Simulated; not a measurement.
# TiH2: single points about a listed cell, part 2 of 2

How do energy, forces, pressure and gap of TiH2 change under swapped elements, distortions that keep the symmetry? Each case is one self-consistent run.

DFT PBEsol, scalar-relativistic, plane waves, PAW. Earlier steps stand in the parts before.

## (6) A change within the space group

Against the listed cell: strain xx, yy, zz, yz, xz, xy = -6.2, -6.2, +2.8, +0.0, +0.0, +0.0 %.

input.yaml

```yaml
crystal:
  lattice:
    - [-1.497405245, 1.497405245, 2.193088655]
    - [1.497405245, -1.497405245, 2.193088655]
    - [1.497405245, 1.497405245, -2.193088655]
  atoms:
    - { symbol: Ti, position: [0.0, 0.0, 0.0] }
    - { symbol: H, position: [0.75, 0.25, 0.5] }
    - { symbol: H, position: [0.25, 0.75, 0.5] }
basis:
  ecutwfc: 420
kpoints:
  mp_grid: { grid: [18, 18, 18] }
hamiltonian:
  xc: pbesol
scf:
  occupations: { method: gaussian, width: 0.1 }
output:
  forces: true
  stress: true
  eigenvalues: true
```

Command:

```console
> dft run input.yaml --threads 1 --pin off --max-ram 1331MiB --backend cpu --events-out ev --progress --plain --runs-dir out
```

Log:

```text
Warning: RAYON_NUM_THREADS=1 ignored (pool sized by the plan → 1); use --threads N
Engine: dft, x86_64-unknown-linux-gnu
Pseudopotentials: kind: paw
Pseudopotential: Ti, paw, valence charge 12, recommended cutoff 420 eV (normal), Ti.paw
Pseudopotential: H, paw, valence charge 1, recommended cutoff 420 eV (normal), H.paw
Functional definition: PBEsol
  exchange = pbesol_x
  correlation = pbesol_c
Crystal: 3 atoms, lattice volume = 19.670 Å³
Basis set: ecut = 420 eV, 371 PW (Γ), exchange–correlation on 48×48×48 points (8 copies of the dense FFT grid, shifted against one another)
Bands: 11, of which v1, the nominal top of the filled ones, is band 7 counted from 1 (6 counted from 0)
Symmetry: 16 space group operations
Space group: I4/mmm (ITA 139), of the structure as read, at distance tolerance 2.7e-5 Å
k-points: 480 of 5832
Non-local potential: Ti, projectors of the file, l = 0: 3, l = 1: 2, l = 2: 3, l = 3: 1
Non-local potential: H, projectors of the file, l = 0: 2, l = 1: 1
PAW form: soft (Blöchl's): semilocal exchange-correlation on the pseudo side does not see the compensation charge
PAW frozen core: Ti, regenerated for the run's functional, and the local potential with it (the file was generated under x = pbe(κ = 0.804, μ = 0.2195149727645171), c = pbe(β = 0.06672455060314922))
PAW one-centre angular grid: Ti, 590 points (default); XC on 64 Gauss nodes
PAW one-centre angular grid: H, 110 points (default); XC on 64 Gauss nodes
Initial density: superposition of atomic densities (neutral atoms: chi_scale 0, normalization atom), corrected by the library's trained network
Initial wavefunctions: pseudopotential atomic-orbital guess
Functional: x = pbesol(κ = 0.804, μ = 0.12345679012345678), c = pbesol(β = 0.046)
SCF iter   1: F=—  HF=-2506.876759 eV  |F-HF|=—  |Δ(HF+E_count)|=         —  Δρ=1.08e-2  dr2=1.28e-2  ethr=1.77e-3  ⟨swp⟩=4.3  Hψ=26973  notcnv=0
preconditioner: auto → none  [metal: Δε(μ)=0.001 eV  Ē_g=7.517 eV  σ=0.100 eV  W_gap=0.01  n_scr=8 (ndim 8)  ℏωp=20.5 eV  f_vac=0.000  D(μ)=1.56/eV (n_scr^D=14)  sad-step TF]
SCF iter   2: F=—  HF=-2506.873562 eV  |F-HF|=—  |Δ(HF+E_count)|=   3.20e-3  Δρ=5.98e-3  dr2=4.33e-3  ethr=9.16e-5  ⟨swp⟩=1.4  Hψ=9359  notcnv=0
SCF iter   3: F=—  HF=-2506.872188 eV  |F-HF|=—  |Δ(HF+E_count)|=   1.37e-3  Δρ=1.09e-3  dr2=2.08e-4  ethr=3.10e-5  ⟨swp⟩=2.0  Hψ=6121  notcnv=0
SCF iter   4: F=—  HF=-2506.872127 eV  |F-HF|=—  |Δ(HF+E_count)|=   6.11e-5  Δρ=3.71e-4  dr2=2.12e-5  ethr=1.49e-6  ⟨swp⟩=2.1  Hψ=8115  notcnv=0
SCF iter   5: F=—  HF=-2506.872122 eV  |F-HF|=—  |Δ(HF+E_count)|=   4.68e-6  Δρ=1.03e-4  dr2=1.53e-6  ethr=1.51e-7  ⟨swp⟩=2.9  Hψ=8507  notcnv=0
SCF iter   6: F=-2506.872122 eV  HF=-2506.872122 eV  |F-HF|=2.01e-8  |Δ(HF+E_count)|=   2.69e-7  Δρ=1.48e-5  dr2=3.09e-8  ethr=7.14e-10  ⟨swp⟩=3.1  Hψ=21344  notcnv=0
SCF 1 converged in 6 iterations: F = -2506.872122 eV  dr2 = 3.09e-8
SCF converged after 6 iterations
Free energy (F): -2506.872122 eV
Harris-Foulkes:  -2506.872122 eV  (|F-HF|=2.01e-8)
Internal energy: -2506.864238 eV  (E = F + TS)
E sigma→0 (E₀):  -2506.868180 eV
Entropy (-TS):   -0.007884 eV (-2.628 meV/atom)
Fermi energy:    13.267056 eV
--- Per-component energies (eV) ---
  E_band       = -154.289763
  E_kinetic    = 305.762635
  E_local      = -829.215632  (includes V_loc(G=0)·N_el)
  E_nonlocal   = 11.644402
  E_hartree    = 339.175552
  E_xc         = -117.473397
  E_vxc        = -148.707455  (∫ρ·V_xc dr)
  E_paw        = -1023.766611  (= ΣΔE_a)
  E_vpaw       = -172.116627  (= ΣTr[D̂ρ^β])
  E_aug_tail   = -0.002429  (compensation charges beyond the density's cutoff)
  E_ewald      = -1193.128142
  E_core_change = 0.139384  (= ΣΔE_core)
  E_smearing   = -0.007884  (= −TS)
  E_closure    = 0.000000  (closes the sum)
  Σ components = -2506.872122   (vs F -2506.872122, Δ=0.00e0)
--- Forces (eV/Å), atoms counted from 1 ---
  atom   1  Ti     0.00000000     0.00000000     0.00000000
  atom   2  H     -0.00000000     0.00000000     0.00000000
  atom   3  H      0.00000000     0.00000000     0.00000000
  max |Σ_I F_I| component: 5.42e-19 eV/Å
--- Stress (GPa, compression-positive) ---
       10.245512       0.000000       0.000000
        0.000000      10.245512       0.000000
        0.000000      -0.000000      11.683511
  P = ⅓ Tr σ = 10.7248 GPa (107.248 kbar)
--- Band table (eV; the first three rows and the last of 480) ---
  k-point 0: bands = ["-43.5296", "-19.6702", "-19.6433", "-19.6433", "2.2887", "12.8398", "13.0353", "13.0353", "14.1059", "14.8376", "15.1650"]
  k-point 1: bands = ["-43.5259", "-19.6755", "-19.6617", "-19.6498", "2.4049", "12.1514", "12.8997", "13.0842", "14.8373", "15.0626", "15.1024"]
  k-point 2: bands = ["-43.5152", "-19.7141", "-19.6909", "-19.6687", "2.7474", "10.9892", "13.0786", "13.2316", "14.6766", "15.0657", "16.4319"]
  k-point 479: bands = ["-43.4175", "-20.2243", "-19.8108", "-19.8108", "7.1384", "7.8076", "9.8819", "16.0488", "16.0488", "16.0701", "20.9739"]
```

It took 13 s on 1 thread of an x86-64 CPU, shared host; peak memory 0.42 GiB.

## (7) A run with other settings

input.yaml: that of step 6 with these lines changed.

```diff
@@ -12,3 +12,3 @@
 kpoints:
-  mp_grid: { grid: [18, 18, 18] }
+  mp_grid: { grid: [18, 18, 18], kspacing: 0.3 }
 hamiltonian:
@@ -17,5 +17,6 @@
   occupations: { method: gaussian, width: 0.1 }
+  max_iter: 50
 output:
   forces: true
+  eigenvalues: true
   stress: true
-  eigenvalues: true
```

Command:

```console
> dft run input.yaml --threads 1 --pin off --max-ram 1331MiB --backend cpu --events-out ev --progress --plain --runs-dir out
```

Log:

```text
Error: invalid value for `kpoints.mp_grid.kspacing`: mutually exclusive with `grid` — set one or the other
```

Wall time 0.22 s (1 thread, shared host); peak memory 0.09 GiB.

## (8) What went wrong

The run ended at the input check. The line that matters: «invalid value for `kpoints.mp_grid.kspacing`: mutually exclusive with `grid` — set one or the other»

Look at the input: kpoints.mp_grid.kspacing is 0.3. No mesh follows from the k-point block as it stands.

Fix: delete kpoints.mp_grid.kspacing.

## (9) A distortion that keeps the symmetry

Against the listed cell: strain xx, yy, zz, yz, xz, xy = +0.8, +0.8, -0.7, +0.0, +0.0, +0.0 %.

input.yaml: that of step 6 with these lines changed.

```diff
@@ -2,5 +2,5 @@
   lattice:
-    - [-1.497405245, 1.497405245, 2.193088655]
-    - [1.497405245, -1.497405245, 2.193088655]
-    - [1.497405245, 1.497405245, -2.193088655]
+    - [-1.608968665, 1.608968665, 2.118160135]
+    - [1.608968665, -1.608968665, 2.118160135]
+    - [1.608968665, 1.608968665, -2.118160135]
   atoms:
```

Command:

```console
> dft run input.yaml --threads 1 --pin off --max-ram 1331MiB --backend cpu --events-out ev --progress --plain --runs-dir out
```

Log:

```text
Warning: RAYON_NUM_THREADS=1 ignored (pool sized by the plan → 1); use --threads N
[... 7 set-up lines as earlier in the session ...]
Crystal: 3 atoms, lattice volume = 21.934 Å³
Basis set: ecut = 420 eV, 419 PW (Γ), exchange–correlation on 48×48×48 points (8 copies of the dense FFT grid, shifted against one another)
Bands: 11, of which v1, the nominal top of the filled ones, is band 7 counted from 1 (6 counted from 0)
[... 1 set-up line as earlier in the session ...]
Space group: I4/mmm (ITA 139), of the structure as read, at distance tolerance 2.8e-5 Å
k-points: 480 of 5832
[... 9 set-up lines as earlier in the session ...]
SCF iter   1: F=—  HF=-2506.898458 eV  |F-HF|=—  |Δ(HF+E_count)|=         —  Δρ=1.05e-2  dr2=1.42e-2  ethr=1.77e-3  ⟨swp⟩=4.2  Hψ=27247  notcnv=0
preconditioner: auto → none  [metal: Δε(μ)=0.006 eV  Ē_g=6.856 eV  σ=0.100 eV  W_gap=0.03  n_scr=8 (ndim 8)  ℏωp=19.4 eV  f_vac=0.000  D(μ)=1.17/eV (n_scr^D=14)  sad-step TF]
SCF iter   2: F=—  HF=-2506.894808 eV  |F-HF|=—  |Δ(HF+E_count)|=   3.65e-3  Δρ=5.83e-3  dr2=4.78e-3  ethr=1.02e-4  ⟨swp⟩=1.4  Hψ=9305  notcnv=0
SCF iter   3: F=—  HF=-2506.893320 eV  |F-HF|=—  |Δ(HF+E_count)|=   1.49e-3  Δρ=1.22e-3  dr2=3.05e-4  ethr=3.42e-5  ⟨swp⟩=2.0  Hψ=6156  notcnv=0
SCF iter   4: F=—  HF=-2506.893232 eV  |F-HF|=—  |Δ(HF+E_count)|=   8.72e-5  Δρ=3.97e-4  dr2=2.85e-5  ethr=2.18e-6  ⟨swp⟩=2.1  Hψ=8057  notcnv=0
SCF iter   5: F=—  HF=-2506.893221 eV  |F-HF|=—  |Δ(HF+E_count)|=   1.11e-5  Δρ=1.01e-4  dr2=1.69e-6  ethr=2.03e-7  ⟨swp⟩=3.0  Hψ=8692  notcnv=0
SCF iter   6: F=-2506.893221 eV  HF=-2506.893221 eV  |F-HF|=1.91e-8  |Δ(HF+E_count)|=   2.53e-7  Δρ=1.44e-5  dr2=3.21e-8  ethr=7.14e-10  ⟨swp⟩=2.9  Hψ=20063  notcnv=0
SCF 1 converged in 6 iterations: F = -2506.893221 eV  dr2 = 3.21e-8
SCF converged after 6 iterations
Free energy (F): -2506.893221 eV
Harris-Foulkes:  -2506.893221 eV  (|F-HF|=1.91e-8)
Internal energy: -2506.887242 eV  (E = F + TS)
E sigma→0 (E₀):  -2506.890232 eV
Entropy (-TS):   -0.005979 eV (-1.993 meV/atom)
Fermi energy:    11.688674 eV
--- Per-component energies (eV) ---
  E_band       = -176.426048
  E_kinetic    = 301.126140
  E_local      = -888.391781  (includes V_loc(G=0)·N_el)
  E_nonlocal   = 11.573332
  E_hartree    = 358.648793
  E_xc         = -115.884692
  E_vxc        = -146.593152  (∫ρ·V_xc dr)
  E_paw        = -1023.316333  (= ΣΔE_a)
  E_vpaw       = -171.430033  (= ΣTr[D̂ρ^β])
  E_aug_tail   = -0.002246  (compensation charges beyond the density's cutoff)
  E_ewald      = -1150.779839
  E_core_change = 0.139384  (= ΣΔE_core)
  E_smearing   = -0.005979  (= −TS)
  E_closure    = 0.000000  (closes the sum)
  Σ components = -2506.893221   (vs F -2506.893221, Δ=0.00e0)
--- Forces (eV/Å), atoms counted from 1 ---
  atom   1  Ti    -0.00000000     0.00000000     0.00000000
  atom   2  H     -0.00000000     0.00000000     0.00000000
  atom   3  H     -0.00000000    -0.00000000     0.00000000
  max |Σ_I F_I| component: 3.25e-19 eV/Å
--- Stress (GPa, compression-positive) ---
       -6.790108      -0.000000       0.000000
       -0.000000      -6.790108       0.000000
        0.000000       0.000000      -6.593822
  P = ⅓ Tr σ = -6.7247 GPa (-67.247 kbar)
--- Band table (eV; the first three rows and the last of 480) ---
  k-point 0: bands = ["-45.3017", "-21.4967", "-21.4967", "-21.4726", "1.2378", "11.3238", "11.3238", "11.6573", "12.4164", "12.9067", "13.3973"]
  k-point 1: bands = ["-45.2996", "-21.5089", "-21.4995", "-21.4768", "1.3350", "10.6233", "11.3802", "11.6970", "12.8539", "13.1813", "13.3823"]
  k-point 2: bands = ["-45.2935", "-21.5435", "-21.5074", "-21.4889", "1.6223", "9.6481", "11.5481", "11.8165", "12.6457", "13.3879", "14.3409"]
  k-point 479: bands = ["-45.2186", "-21.8460", "-21.6535", "-21.6535", "5.4548", "7.2211", "8.7706", "14.0537", "14.0960", "14.0960", "18.5431"]
```

Run time: 15 s. Hardware: 1 thread of an x86-64 CPU, shared host; peak memory 0.43 GiB.

## (10) Changed: ecutwfc 600 eV

input.yaml: that of step 9 with these lines changed.

```diff
@@ -10,3 +10,3 @@
 basis:
-  ecutwfc: 420
+  ecutwfc: "600 eV"
 kpoints:
@@ -19,3 +19,3 @@
   forces: true
+  eigenvalues: true
   stress: true
-  eigenvalues: true
```

Command:

```console
> dft run input.yaml --threads 1 --pin off --max-ram 1331MiB --backend cpu --events-out ev --progress --plain --runs-dir out
```

Log:

```text
Warning: RAYON_NUM_THREADS=1 ignored (pool sized by the plan → 1); use --threads N
[... 7 set-up lines as earlier in the session ...]
Crystal: 3 atoms, lattice volume = 21.934 Å³
Basis set: ecut = 600 eV, 741 PW (Γ), exchange–correlation on 50×50×50 points (8 copies of the dense FFT grid, shifted against one another)
Bands: 11, of which v1, the nominal top of the filled ones, is band 7 counted from 1 (6 counted from 0)
[... 2 set-up lines as earlier in the session ...]
k-points: 480 of 5832
[... 9 set-up lines as earlier in the session ...]
SCF iter   1: F=—  HF=-2506.903063 eV  |F-HF|=—  |Δ(HF+E_count)|=         —  Δρ=1.04e-2  dr2=1.40e-2  ethr=1.77e-3  ⟨swp⟩=4.2  Hψ=27388  notcnv=0
preconditioner: auto → none  [metal: Δε(μ)=0.006 eV  Ē_g=6.855 eV  σ=0.100 eV  W_gap=0.03  n_scr=8 (ndim 8)  ℏωp=19.4 eV  f_vac=0.000  D(μ)=1.17/eV (n_scr^D=14)  sad-step TF]
SCF iter   2: F=—  HF=-2506.899501 eV  |F-HF|=—  |Δ(HF+E_count)|=   3.56e-3  Δρ=5.75e-3  dr2=4.72e-3  ethr=1.00e-4  ⟨swp⟩=2.0  Hψ=10698  notcnv=0
SCF iter   3: F=—  HF=-2506.898095 eV  |F-HF|=—  |Δ(HF+E_count)|=   1.41e-3  Δρ=1.40e-3  dr2=4.07e-4  ethr=3.37e-5  ⟨swp⟩=2.0  Hψ=6165  notcnv=0
SCF iter   4: F=—  HF=-2506.897972 eV  |F-HF|=—  |Δ(HF+E_count)|=   1.23e-4  Δρ=3.78e-4  dr2=2.34e-5  ethr=2.91e-6  ⟨swp⟩=2.3  Hψ=8136  notcnv=0
SCF iter   5: F=—  HF=-2506.897967 eV  |F-HF|=—  |Δ(HF+E_count)|=   4.71e-6  Δρ=8.00e-5  dr2=9.20e-7  ethr=1.67e-7  ⟨swp⟩=2.9  Hψ=8761  notcnv=0
SCF iter   6: F=-2506.897967 eV  HF=-2506.897967 eV  |F-HF|=5.58e-9  |Δ(HF+E_count)|=   1.17e-8  Δρ=1.08e-5  dr2=1.54e-8  ethr=7.14e-10  ⟨swp⟩=5.8  Hψ=25325  notcnv=0
SCF 1 converged in 6 iterations: F = -2506.897967 eV  dr2 = 1.54e-8
SCF converged after 6 iterations
Free energy (F): -2506.897967 eV
Harris-Foulkes:  -2506.897967 eV  (|F-HF|=5.58e-9)
Internal energy: -2506.891989 eV  (E = F + TS)
E sigma→0 (E₀):  -2506.894978 eV
Entropy (-TS):   -0.005979 eV (-1.993 meV/atom)
Fermi energy:    11.687712 eV
--- Per-component energies (eV) ---
  E_band       = -176.438812
  E_kinetic    = 301.130926
  E_local      = -888.432208  (includes V_loc(G=0)·N_el)
  E_nonlocal   = 11.610929
  E_hartree    = 358.655520
  E_xc         = -115.881868
  E_vxc        = -146.589839  (∫ρ·V_xc dr)
  E_paw        = -1023.334744  (= ΣΔE_a)
  E_vpaw       = -171.465705  (= ΣTr[D̂ρ^β])
  E_aug_tail   = -0.000090  (compensation charges beyond the density's cutoff)
  E_ewald      = -1150.779839
  E_core_change = 0.139384  (= ΣΔE_core)
  E_smearing   = -0.005979  (= −TS)
  E_closure    = -0.000000  (closes the sum)
  Σ components = -2506.897967   (vs F -2506.897967, Δ=0.00e0)
--- Forces (eV/Å), atoms counted from 1 ---
  atom   1  Ti    -0.00000000     0.00000000     0.00000000
  atom   2  H      0.00000000     0.00000000     0.00000000
  atom   3  H      0.00000000     0.00000000     0.00000000
  max |Σ_I F_I| component: 1.97e-31 eV/Å
--- Stress (GPa, compression-positive) ---
       -6.825633       0.000000       0.000000
        0.000000      -6.825633       0.000000
        0.000000       0.000000      -6.625279
  P = ⅓ Tr σ = -6.7588 GPa (-67.588 kbar)
--- Band table (eV; the first three rows and the last of 480) ---
  k-point 0: bands = ["-45.3029", "-21.4978", "-21.4978", "-21.4737", "1.2374", "11.3228", "11.3228", "11.6562", "12.4137", "12.9059", "13.3964"]
  k-point 1: bands = ["-45.3008", "-21.5099", "-21.5006", "-21.4779", "1.3346", "10.6220", "11.3791", "11.6959", "12.8531", "13.1790", "13.3814"]
  k-point 2: bands = ["-45.2948", "-21.5446", "-21.5085", "-21.4901", "1.6219", "9.6470", "11.5470", "11.8153", "12.6449", "13.3870", "14.3387"]
  k-point 479: bands = ["-45.2199", "-21.8470", "-21.6546", "-21.6546", "5.4545", "7.2202", "8.7698", "14.0527", "14.0947", "14.0947", "18.5412"]
```

Wall time 22 s (1 thread of an x86-64 CPU, shared host); peak memory 0.49 GiB.

```csv
run,ending,energy change,pressure (GPa),gap (eV),force (eV/Å),cycles,time
step 9,converged,0,-6.7,0.00,0.00,6,15 s
variant,converged,-1.6 meV/atom,-6.8,0.00,0.00,6,22 s
```

Changing the cutoff moves the energy by -1.6 meV/atom. More plane waves (600 against 420 eV) lower the energy, so the reference carries about that much basis error. Cost: 22 s against 15 s.

## (11) Results

This closing draws on all 2 parts.

```
step                                  case  energy (meV/atom)  pressure (GPa)  largest force (eV/Å)  gap on the mesh (eV)
   3    substitution of an element: Ti → V                n/a           -18.8                  0.00                  0.00
   5  a distortion that keeps the symmetry               +0.0            11.6                  0.00                  0.00
   6       a change within the space group               -1.7            10.7                  0.00                  0.00
   9  a distortion that keeps the symmetry               -9.0            -6.7                  0.00                  0.00
```

Energies are counted from step 5, with the smearing taken to zero. Other atoms or functionals have another zero of energy (n/a). A gap of 0.00 means none on the mesh at this level.

**Reading.** The distorted cells of the listed formula and level show no gap on the mesh.
